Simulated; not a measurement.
# InAs: a line through an energy map

One line of a two-coordinate grid on InAs (P6_3mc, No. 186; 4 atoms in the cell): lattice constant c is varied, at lattice constant a (and b) = 4.060 Å.

Computed with an electronic-structure code (DFT PBE, scalar-relativistic, plane waves, PAW, unless a step's input says otherwise).

16 further runs of the same task are left out: 16 set aside as unsound or not needed. Runs told in other sessions of the task aren't counted.

### Step 1. The system as given

The structure is hexagonal, space group P6_3mc (No. 186). The conventional cell has a = 4.365 Å, b = 4.365 Å, c = 7.173 Å, α = 90.00°, β = 90.00°, γ = 120.00°. Around In (site symmetry 3m) lie 4 As at 2.68 to 2.69 Å. As (site symmetry 3m) has 4 In at 2.68 to 2.69 Å in its first shell of neighbours.

Coordinates:

```xyz
4
Lattice="4.3652 0.0000 0.0000 -2.1826 3.7804 0.0000 0.0000 0.0000 7.1731" Properties=species:S:1:pos:R:3 pbc="T T T"
In    2.1826    1.2601    3.5901
In    0.0000    2.5203    0.0035
As    2.1826    1.2601    6.2765
As    0.0000    2.5203    2.6900
```

It goes back to an entry of the Materials Project, which need not be the stable form.

It is the result of an earlier relaxation at this level (volume 29.59 Å³/atom; gap on the mesh: none (metal)).

### Step 2. Plan of the line

The energy is mapped over the lattice constants a and c of the conventional cell.

- lattice constant a (and b): 7 values from 4.060 to 4.671 Å
- lattice constant c: 7 values from 6.814 to 7.532 Å

Nothing else is relaxed (fractional coordinates fixed). Energies count from the relaxed crystal. Points are written as (first, second).

### Step 3. Point (4.060 Å, 6.814 Å)

Contents of input.yaml:

```yaml
crystal:
  lattice:
    - [4.0597, 0.0, 0.0]
    - [-2.02985, 3.5158033317, 0.0]
    - [0.0, 0.0, 6.8144]
  atoms:
    - { symbol: In, position: [0.6666666667, 0.3333333333, 0.5004909466] }
    - { symbol: In, position: [0.3333333333, 0.6666666667, 0.0004909466] }
    - { symbol: As, position: [0.6666666667, 0.3333333333, 0.8750090534] }
    - { symbol: As, position: [0.3333333333, 0.6666666667, 0.3750090534] }
basis:
  ecutwfc: 420
kpoints:
  mp_grid: { grid: [12, 12, 6] }
hamiltonian:
  xc: pbe
  pseudopotentials: { kind: paw, paw: { folder: soft_1 } }
scf:
  occupations: { method: gaussian, width: 0.15 }
output:
  forces: true
  stress: true
  eigenvalues: true
```

The run is started by

```
> dft run input.yaml --threads 2 --pin off --max-ram 4096MiB --backend cpu --events-out ev --progress --plain --runs-dir out
```

What it wrote, cut to the lines that bear on the results:

```text
Warning: RAYON_NUM_THREADS=2 ignored (pool sized by the plan → 2); use --threads N
[...]
Pseudopotentials: kind: paw
Pseudopotential: In, paw, valence charge 13, recommended cutoff 420 eV (normal), <dir>
Pseudopotential: As, paw, valence charge 15, recommended cutoff 420 eV (normal), <dir>
Functional definition: PBE
[...]
Crystal: 4 atoms, lattice volume = 97.263 Å³
Basis set: ecut = 420 eV, 1883 PW (Γ), exchange–correlation on 60×60×96 points (8 copies of the dense FFT grid, shifted against one another)
Bands: 34, of which v1, the nominal top of the filled ones, is band 28 counted from 1 (27 counted from 0)
Symmetry: 12 space group operations
Space group: P63mc (ITA 186), of the structure as read, at distance tolerance 4.6e-5 Å
k-points: 76 of 864 (time reversal used)
[...]
SCF iter   1: F=—  HF=-20908.383257 eV  |F-HF|=—  |Δ(HF+E_count)|=         —  Δρ=3.39e-2  dr2=9.28e-1  ethr=3.10e-3  ⟨swp⟩=6.2  Hψ=11156  notcnv=0
[...]
SCF iter   8: F=-20908.211350 eV  HF=-20908.211350 eV  |F-HF|=1.17e-7  |Δ(HF+E_count)|=   3.07e-6  Δρ=6.42e-6  dr2=5.02e-8  ethr=1.79e-10  ⟨swp⟩=8.8  Hψ=11987  notcnv=0
[...]
SCF converged after 8 iterations
Free energy (F): -20908.211350 eV
[...]
E sigma→0 (E₀):  -20908.211335 eV
Entropy (-TS):   -0.000031 eV (-0.008 meV/atom)
Fermi energy:    9.832695 eV
[...]
--- Forces (eV/Å), atoms counted from 1 ---
  atom   1  In    -0.00000000     0.00000000     0.39983734
  atom   2  In     0.00000000    -0.00000000     0.39983734
  atom   3  As    -0.00000000     0.00000000    -0.39982336
  atom   4  As    -0.00000000    -0.00000000    -0.39982336
[...]
--- Stress (GPa, compression-positive) ---
       16.564277       0.000000       0.000000
        0.000000      16.564277       0.000000
        0.000000       0.000000      12.380795
  P = ⅓ Tr σ = 15.1698 GPa (151.698 kbar)
--- Band table (eV; the first three rows and the last of 76) ---
[...]
```

It took 20 s on 2 threads of Arm Neoverse N1, shared host; peak memory 0.45 GiB.

That is 211 meV/atom from the zero.

### Step 4. Grid point (4.060 Å, 6.934 Å)

input.yaml: that of step 3 with these lines changed.

```diff
@@ -4,3 +4,3 @@
     - [-2.02985, 3.5158033317, 0.0]
-    - [0.0, 0.0, 6.8144]
+    - [0.0, 0.0, 6.934]
   atoms:
```

The run is started by

```
> dft run input.yaml --threads 2 --pin off --max-ram 4096MiB --backend cpu --events-out ev --progress --plain --runs-dir out
```

What it wrote, cut to the lines that bear on the results:

```text
[...]
SCF converged after 8 iterations
Free energy (F): -20908.323387 eV
[...]
E sigma→0 (E₀):  -20908.323327 eV
Entropy (-TS):   -0.000118 eV (-0.030 meV/atom)
Fermi energy:    9.527053 eV
[...]
--- Forces (eV/Å), atoms counted from 1 ---
  atom   1  In     0.00000000     0.00000000     0.60859729
  atom   2  In    -0.00000000    -0.00000000     0.60859729
  atom   3  As     0.00000000     0.00000000    -0.60857724
  atom   4  As    -0.00000000    -0.00000000    -0.60857724
[...]
--- Stress (GPa, compression-positive) ---
       15.757791       0.000000       0.000000
        0.000000      15.757791       0.000000
        0.000000       0.000000       8.751886
  P = ⅓ Tr σ = 13.4225 GPa (134.225 kbar)
--- Band table (eV; the first three rows and the last of 76) ---
[...]
```

Run time: 20 s. Hardware: 2 threads of Arm Neoverse N1, shared host; peak memory 0.45 GiB.

On the map this point reads 183 meV/atom.

### Step 5. Point (4.060 Å, 7.053 Å)

input.yaml: that of step 4 with these lines changed.

```diff
@@ -4,3 +4,3 @@
     - [-2.02985, 3.5158033317, 0.0]
-    - [0.0, 0.0, 6.934]
+    - [0.0, 0.0, 7.0535]
   atoms:
```

The run is started by

```
> dft run input.yaml --threads 2 --pin off --max-ram 4096MiB --backend cpu --events-out ev --progress --plain --runs-dir out
```

What it wrote, cut to the lines that bear on the results:

```text
Warning: RAYON_NUM_THREADS=2 ignored (pool sized by the plan → 2); use --threads N
[...]
Pseudopotentials: kind: paw
Pseudopotential: In, paw, valence charge 13, recommended cutoff 420 eV (normal), <dir>
Pseudopotential: As, paw, valence charge 15, recommended cutoff 420 eV (normal), <dir>
Functional definition: PBE
[...]
Crystal: 4 atoms, lattice volume = 100.675 Å³
Basis set: ecut = 420 eV, 1979 PW (Γ), exchange–correlation on 60×60×96 points (8 copies of the dense FFT grid, shifted against one another)
Bands: 34, of which v1, the nominal top of the filled ones, is band 28 counted from 1 (27 counted from 0)
Symmetry: 12 space group operations
Space group: P63mc (ITA 186), of the structure as read, at distance tolerance 4.7e-5 Å
k-points: 76 of 864 (time reversal used)
[...]
SCF iter   1: F=—  HF=-20908.568965 eV  |F-HF|=—  |Δ(HF+E_count)|=         —  Δρ=3.28e-2  dr2=9.07e-1  ethr=3.10e-3  ⟨swp⟩=6.1  Hψ=11149  notcnv=0
[...]
SCF iter   8: F=-20908.399819 eV  HF=-20908.399819 eV  |F-HF|=1.71e-7  |Δ(HF+E_count)|=   3.27e-6  Δρ=7.15e-6  dr2=6.55e-8  ethr=1.79e-10  ⟨swp⟩=8.9  Hψ=11949  notcnv=0
[...]
SCF converged after 8 iterations
Free energy (F): -20908.399819 eV
[...]
E sigma→0 (E₀):  -20908.399680 eV
Entropy (-TS):   -0.000279 eV (-0.070 meV/atom)
Fermi energy:    9.243035 eV
[...]
--- Forces (eV/Å), atoms counted from 1 ---
  atom   1  In    -0.00000000     0.00000000     0.76414716
  atom   2  In    -0.00000000    -0.00000000     0.76414716
  atom   3  As     0.00000000     0.00000000    -0.76412502
  atom   4  As    -0.00000000    -0.00000000    -0.76412502
[...]
--- Stress (GPa, compression-positive) ---
       14.993650      -0.000000       0.000000
        0.000000      14.993650      -0.000000
       -0.000000       0.000000       5.695036
  P = ⅓ Tr σ = 11.8941 GPa (118.941 kbar)
--- Band table (eV; the first three rows and the last of 76) ---
[...]
```

It took 20 s on 2 threads of Arm Neoverse N1, shared host; peak memory 0.45 GiB.

Energy on the map's scale: 164 meV/atom.

### Step 6. The run at (4.060 Å, 7.173 Å)

input.yaml: that of step 5 with these lines changed.

```diff
@@ -4,3 +4,3 @@
     - [-2.02985, 3.5158033317, 0.0]
-    - [0.0, 0.0, 7.0535]
+    - [0.0, 0.0, 7.1730599952]
   atoms:
```

The run is started by

```
> dft run input.yaml --threads 2 --pin off --max-ram 4096MiB --backend cpu --events-out ev --progress --plain --runs-dir out
```

What it wrote, cut to the lines that bear on the results:

```text
Warning: RAYON_NUM_THREADS=2 ignored (pool sized by the plan → 2); use --threads N
[...]
Pseudopotentials: kind: paw
Pseudopotential: In, paw, valence charge 13, recommended cutoff 420 eV (normal), <dir>
Pseudopotential: As, paw, valence charge 15, recommended cutoff 420 eV (normal), <dir>
Functional definition: PBE
[...]
Crystal: 4 atoms, lattice volume = 102.382 Å³
Basis set: ecut = 420 eV, 2003 PW (Γ), exchange–correlation on 60×60×96 points (8 copies of the dense FFT grid, shifted against one another)
Bands: 34, of which v1, the nominal top of the filled ones, is band 28 counted from 1 (27 counted from 0)
Symmetry: 12 space group operations
Space group: P63mc (ITA 186), of the structure as read, at distance tolerance 4.7e-5 Å
k-points: 76 of 864 (time reversal used)
[...]
SCF iter   1: F=—  HF=-20908.616386 eV  |F-HF|=—  |Δ(HF+E_count)|=         —  Δρ=3.23e-2  dr2=9.02e-1  ethr=3.10e-3  ⟨swp⟩=6.1  Hψ=11139  notcnv=0
[...]
SCF iter   8: F=-20908.446387 eV  HF=-20908.446387 eV  |F-HF|=1.93e-7  |Δ(HF+E_count)|=   2.96e-6  Δρ=7.56e-6  dr2=7.16e-8  ethr=1.79e-10  ⟨swp⟩=8.9  Hψ=11935  notcnv=0
[...]
SCF converged after 8 iterations
Free energy (F): -20908.446387 eV
[...]
E sigma→0 (E₀):  -20908.446180 eV
Entropy (-TS):   -0.000413 eV (-0.103 meV/atom)
Fermi energy:    8.986190 eV
[...]
--- Forces (eV/Å), atoms counted from 1 ---
  atom   1  In     0.00000000     0.00000000     0.87441520
  atom   2  In     0.00000000    -0.00000000     0.87441520
  atom   3  As    -0.00000000     0.00000000    -0.87439709
  atom   4  As     0.00000000    -0.00000000    -0.87439709
[...]
--- Stress (GPa, compression-positive) ---
       14.265890      -0.000000      -0.000000
       -0.000000      14.265890       0.000000
       -0.000000       0.000000       3.124288
  P = ⅓ Tr σ = 10.5520 GPa (105.520 kbar)
--- Band table (eV; the first three rows and the last of 76) ---
[...]
```

Wall time 20 s (2 threads of Arm Neoverse N1, shared host); peak memory 0.46 GiB.

That is 152 meV/atom from the zero.

### Step 7. Variant: xc_grid 1, n_extra_bands 1, ecutwfc left out

input.yaml: that of step 6 with these lines changed.

```diff
@@ -11,3 +11,3 @@
 basis:
-  ecutwfc: 420
+  xc_grid: 1
 kpoints:
@@ -19,5 +19,6 @@
   occupations: { method: gaussian, width: 0.15 }
+  n_extra_bands: 1
 output:
   forces: true
+  eigenvalues: true
   stress: true
-  eigenvalues: true
```

The run is started by

```
> dft run input.yaml --threads 2 --pin off --max-ram 4096MiB --backend cpu --events-out ev --progress --plain --runs-dir out
```

What it wrote, cut to the lines that bear on the results:

```text
Warning: RAYON_NUM_THREADS=2 ignored (pool sized by the plan → 2); use --threads N
scf.n_extra_bands = 1 over 28 filled bands (N_el = 56.0): the run solves 29 bands
[...]
Pseudopotentials: kind: paw
Pseudopotential: In, paw, valence charge 13, recommended cutoff 420 eV (normal), <dir>
Pseudopotential: As, paw, valence charge 15, recommended cutoff 420 eV (normal), <dir>
Functional definition: PBE
[...]
Crystal: 4 atoms, lattice volume = 102.382 Å³
Basis set: ecut = 420 eV, 2003 PW (Γ)
Bands: 29, of which v1, the nominal top of the filled ones, is band 28 counted from 1 (27 counted from 0)
Symmetry: 12 space group operations
Space group: P63mc (ITA 186), of the structure as read, at distance tolerance 4.7e-5 Å
k-points: 76 of 864 (time reversal used)
[...]
SCF iter   1: F=—  HF=-20908.616564 eV  |F-HF|=—  |Δ(HF+E_count)|=         —  Δρ=3.23e-2  dr2=9.04e-1  ethr=3.10e-3  ⟨swp⟩=5.5  Hψ=9337  notcnv=0
[...]
SCF iter   9: F=-20908.446385 eV  HF=-20908.446385 eV  |F-HF|=1.00e-8  |Δ(HF+E_count)|=   3.23e-7  Δρ=2.40e-6  dr2=6.68e-9  ethr=1.79e-10  ⟨swp⟩=5.3  Hψ=9163  notcnv=0
[...]
SCF converged after 9 iterations
Free energy (F): -20908.446385 eV
[...]
E sigma→0 (E₀):  -20908.446179 eV
Entropy (-TS):   -0.000413 eV (-0.103 meV/atom)
Fermi energy:    8.986187 eV
[...]
--- Forces (eV/Å), atoms counted from 1 ---
  atom   1  In    -0.00000000     0.00000000     0.87450095
  atom   2  In     0.00000000    -0.00000000     0.87450095
  atom   3  As    -0.00000000     0.00000000    -0.87445277
  atom   4  As     0.00000000    -0.00000000    -0.87445277
[...]
--- Stress (GPa, compression-positive) ---
       14.265756      -0.000000      -0.000000
       -0.000000      14.265756       0.000000
       -0.000000       0.000000       3.124202
  P = ⅓ Tr σ = 10.5519 GPa (105.519 kbar)
--- Band table (eV; the first three rows and the last of 76) ---
[...]
```

Run time: 22 s. Hardware: 2 threads of Arm Neoverse N1, shared host; peak memory 0.43 GiB.

| run | ending | energy change | pressure (GPa) | gap (eV) | force (eV/Å) | cycles | time |
| --- | --- | --- | --- | --- | --- | --- | --- |
| step 6 | converged | 0 | 10.6 | 0.00 | 0.87 | 8 | 20 s |
| variant | converged | 0.0 meV/atom | 10.6 | 0.00 | 0.87 | 9 | 22 s |

Changing the numerical grids and band count hardly moves the energy: 0.0 meV/atom.

### Step 8. The run at (4.060 Å, 7.293 Å)

input.yaml: that of step 6 with these lines changed.

```diff
@@ -4,3 +4,3 @@
     - [-2.02985, 3.5158033317, 0.0]
-    - [0.0, 0.0, 7.1730599952]
+    - [0.0, 0.0, 7.2926]
   atoms:
```

The run is started by

```
> dft run input.yaml --threads 2 --pin off --max-ram 4096MiB --backend cpu --events-out ev --progress --plain --runs-dir out
```

What it wrote, cut to the lines that bear on the results:

```text
Warning: RAYON_NUM_THREADS=2 ignored (pool sized by the plan → 2); use --threads N
[...]
Pseudopotentials: kind: paw
Pseudopotential: In, paw, valence charge 13, recommended cutoff 420 eV (normal), <dir>
Pseudopotential: As, paw, valence charge 15, recommended cutoff 420 eV (normal), <dir>
Functional definition: PBE
[...]
Crystal: 4 atoms, lattice volume = 104.088 Å³
Basis set: ecut = 420 eV, 2017 PW (Γ), exchange–correlation on 60×60×100 points (8 copies of the dense FFT grid, shifted against one another)
Bands: 34, of which v1, the nominal top of the filled ones, is band 28 counted from 1 (27 counted from 0)
Symmetry: 12 space group operations
Space group: P63mc (ITA 186), of the structure as read, at distance tolerance 4.7e-5 Å
k-points: 76 of 864 (time reversal used)
[...]
SCF iter   1: F=—  HF=-20908.639770 eV  |F-HF|=—  |Δ(HF+E_count)|=         —  Δρ=3.18e-2  dr2=9.00e-1  ethr=3.10e-3  ⟨swp⟩=6.1  Hψ=11100  notcnv=0
[...]
SCF iter   8: F=-20908.467839 eV  HF=-20908.467838 eV  |F-HF|=2.07e-7  |Δ(HF+E_count)|=   3.07e-6  Δρ=7.80e-6  dr2=7.54e-8  ethr=1.79e-10  ⟨swp⟩=6.6  Hψ=11750  notcnv=0
[...]
SCF converged after 8 iterations
Free energy (F): -20908.467839 eV
[...]
E sigma→0 (E₀):  -20908.467613 eV
Entropy (-TS):   -0.000450 eV (-0.113 meV/atom)
Fermi energy:    8.757456 eV
[...]
--- Forces (eV/Å), atoms counted from 1 ---
  atom   1  In    -0.00000000     0.00000000     0.94533099
  atom   2  In     0.00000000    -0.00000000     0.94533099
  atom   3  As     0.00000000     0.00000000    -0.94531646
  atom   4  As     0.00000000    -0.00000000    -0.94531646
[...]
--- Stress (GPa, compression-positive) ---
       13.570656      -0.000000      -0.000000
        0.000000      13.570656      -0.000000
       -0.000000       0.000000       0.967287
  P = ⅓ Tr σ = 9.3695 GPa (93.695 kbar)
--- Band table (eV; the first three rows and the last of 76) ---
[...]
```

It took 22 s on 2 threads of Arm Neoverse N1, shared host; peak memory 0.46 GiB.

That is 147 meV/atom from the zero.

### Step 9. Grid point (4.060 Å, 7.412 Å)

input.yaml: that of step 8 with these lines changed.

```diff
@@ -4,3 +4,3 @@
     - [-2.02985, 3.5158033317, 0.0]
-    - [0.0, 0.0, 7.2926]
+    - [0.0, 0.0, 7.4122]
   atoms:
```

The run is started by

```
> dft run input.yaml --threads 2 --pin off --max-ram 4096MiB --backend cpu --events-out ev --progress --plain --runs-dir out
```

What it wrote, cut to the lines that bear on the results:

```text
[...]
SCF converged after 8 iterations
Free energy (F): -20908.468238 eV
[...]
E sigma→0 (E₀):  -20908.468013 eV
Entropy (-TS):   -0.000450 eV (-0.112 meV/atom)
Fermi energy:    8.548774 eV
[...]
--- Forces (eV/Å), atoms counted from 1 ---
  atom   1  In    -0.00000000     0.00000000     0.98226741
  atom   2  In     0.00000000    -0.00000000     0.98226741
  atom   3  As     0.00000000     0.00000000    -0.98225339
  atom   4  As     0.00000000    -0.00000000    -0.98225339
[...]
--- Stress (GPa, compression-positive) ---
       12.905895      -0.000000      -0.000000
       -0.000000      12.905895       0.000000
       -0.000000       0.000000      -0.835923
  P = ⅓ Tr σ = 8.3253 GPa (83.253 kbar)
--- Band table (eV; the first three rows and the last of 76) ---
[...]
```

It took 22 s on 2 threads of Arm Neoverse N1, shared host; peak memory 0.46 GiB.

On the map this point reads 147 meV/atom.

### Step 10. The run at (4.060 Å, 7.532 Å)

input.yaml: that of step 9 with these lines changed.

```diff
@@ -4,3 +4,3 @@
     - [-2.02985, 3.5158033317, 0.0]
-    - [0.0, 0.0, 7.4122]
+    - [0.0, 0.0, 7.5317]
   atoms:
@@ -23 +23,5 @@
   eigenvalues: true
+  write_density: true
+  write_potential: true
+  elf: true
+  volumetric_format: npy
```

The run is started by

```
> dft run input.yaml --threads 2 --pin off --max-ram 4096MiB --backend cpu --events-out ev --progress --plain --runs-dir out
```

What it wrote, cut to the lines that bear on the results:

```text
[...]
SCF converged after 8 iterations
Free energy (F): -20908.451127 eV
[...]
E sigma→0 (E₀):  -20908.450899 eV
Entropy (-TS):   -0.000456 eV (-0.114 meV/atom)
Fermi energy:    8.351649 eV
[...]
--- Forces (eV/Å), atoms counted from 1 ---
  atom   1  In     0.00000000     0.00000000     0.99038434
  atom   2  In    -0.00000000    -0.00000000     0.99038434
  atom   3  As     0.00000000     0.00000000    -0.99036798
  atom   4  As     0.00000000    -0.00000000    -0.99036798
[...]
--- Stress (GPa, compression-positive) ---
       12.271102      -0.000000      -0.000000
        0.000000      12.271102       0.000000
       -0.000000       0.000000      -2.330880
  P = ⅓ Tr σ = 7.4038 GPa (74.038 kbar)
--- Band table (eV; the first three rows and the last of 76) ---
[...]
```

It took 32 s on 2 threads of Arm Neoverse N1, shared host; peak memory 0.48 GiB.

Density in a lattice plane of the grid's cell (edges 4.06 and 7.53 Å, at 0.333 of the third edge), which holds In and As.

Values in e/Å³, 12 rows by 6 columns:
```
 0.26  0.17  0.26  1.17 19.91  1.17
 0.18  0.08  0.18  1.15 20.80  1.14
 0.08  0.03  0.08  0.33  0.61  0.32
 0.05  0.02  0.05  0.18  0.32  0.18
 0.10  0.05  0.10  0.74  3.31  0.73
 0.21  0.15  0.21  2.72 10.79  2.70
 0.26  0.26  0.26  0.75  3.23  0.75
 0.18  0.23  0.18  0.14  0.18  0.14
 0.08  0.11  0.08  0.04  0.03  0.04
 0.05  0.07  0.05  0.03  0.02  0.03
 0.10  0.13  0.10  0.09  0.09  0.08
 0.21  0.25  0.21  0.34  0.49  0.34
```
Columns run along the first of these edges and rows up along the second, over one cell in 6 and 12 even steps from the bottom left corner. Atoms in the plane (fractional): In at (0.67, 0.50), As at (0.67, 0.88).

ELF in the same plane.

Values, 12 rows by 6 columns:
```
0.56 0.23 0.56 0.60 0.10 0.60
0.55 0.14 0.55 0.58 0.13 0.58
0.32 0.04 0.32 0.70 0.73 0.70
0.13 0.03 0.14 0.33 0.33 0.33
0.23 0.15 0.23 0.25 0.14 0.25
0.35 0.47 0.34 0.16 0.00 0.16
0.56 0.62 0.56 0.23 0.15 0.23
0.55 0.60 0.55 0.24 0.21 0.24
0.32 0.48 0.32 0.09 0.05 0.09
0.13 0.22 0.13 0.04 0.03 0.04
0.23 0.23 0.23 0.28 0.29 0.28
0.35 0.23 0.35 0.65 0.56 0.65
```
Columns run along the first of these edges and rows up along the second, over one cell in 6 and 12 even steps from the bottom left corner. Atoms in the plane (fractional): In at (0.67, 0.50), As at (0.67, 0.88).

Both are smooth fields of the valence electrons: close to the nuclei they are not physical.

Maxima of ELF outside the ion cores: 0.76 on the As–In line, 1.0 Å from As.

That is 151 meV/atom from the zero.

### Step 11. Results

| lattice constant c (Å) | step | energy (meV/atom) | slope (meV/atom per Å) | pressure (GPa) | band gap on the k-mesh (eV) | largest force on an atom (eV/Å) |
| --- | --- | --- | --- | --- | --- | --- |
| 6.814 | 3 | 211 | −276 | 15.2 | 0.46 | 0.40 |
| 6.934 | 4 | 183 | −195 | 13.4 | 0.31 | 0.61 |
| 7.053 | 5 | 164 | −127 | 11.9 | 0.17 | 0.76 |
| 7.173 | 6 | 152 | −70 | 10.6 | 0.00 | 0.87 |
| 7.293 | 8 | 147 | −22 | 9.4 | 0.00 | 0.94 |
| 7.412 | 9 | 147 | 19 | 8.3 | 0.00 | 0.98 |
| 7.532 | 10 | 151 | 52 | 7.4 | 0.00 | 0.99 |

Energies count from the relaxed crystal. Slopes come from the forces (and the stress, where the cell changes), not from differences of energies.

```csv
run,outcome
"step 7, run with xc_grid 1, n_extra_bands 1, ecutwfc left out (against step 6)",0.0 meV/atom
```

In words: The lowest point computed on the line is at 7.412 Å, 147 meV/atom from the zero. A fit to energies and slopes at the lowest point and its two neighbours puts the minimum at 7.3542 Å, with a curvature of about 330 meV/atom per Å². The highest point computed, at 6.814 Å, lies 64 meV/atom above the lowest. The gap on the mesh reads zero on part of the line; semilocal functionals close small gaps early. This is one cut through a surface in two coordinates; the map's lowest point lies off it. A rigid map gives upper bounds: relaxing the other coordinates can only lower a point. The gap on the mesh closes on part of the grid.

Spin-orbit coupling is left out, though the cell holds In; it can move the gap. Counted by bands, a gap of 0.05 eV stays open on the mesh in 2 runs that read as metallic: the smearing reaches across it.
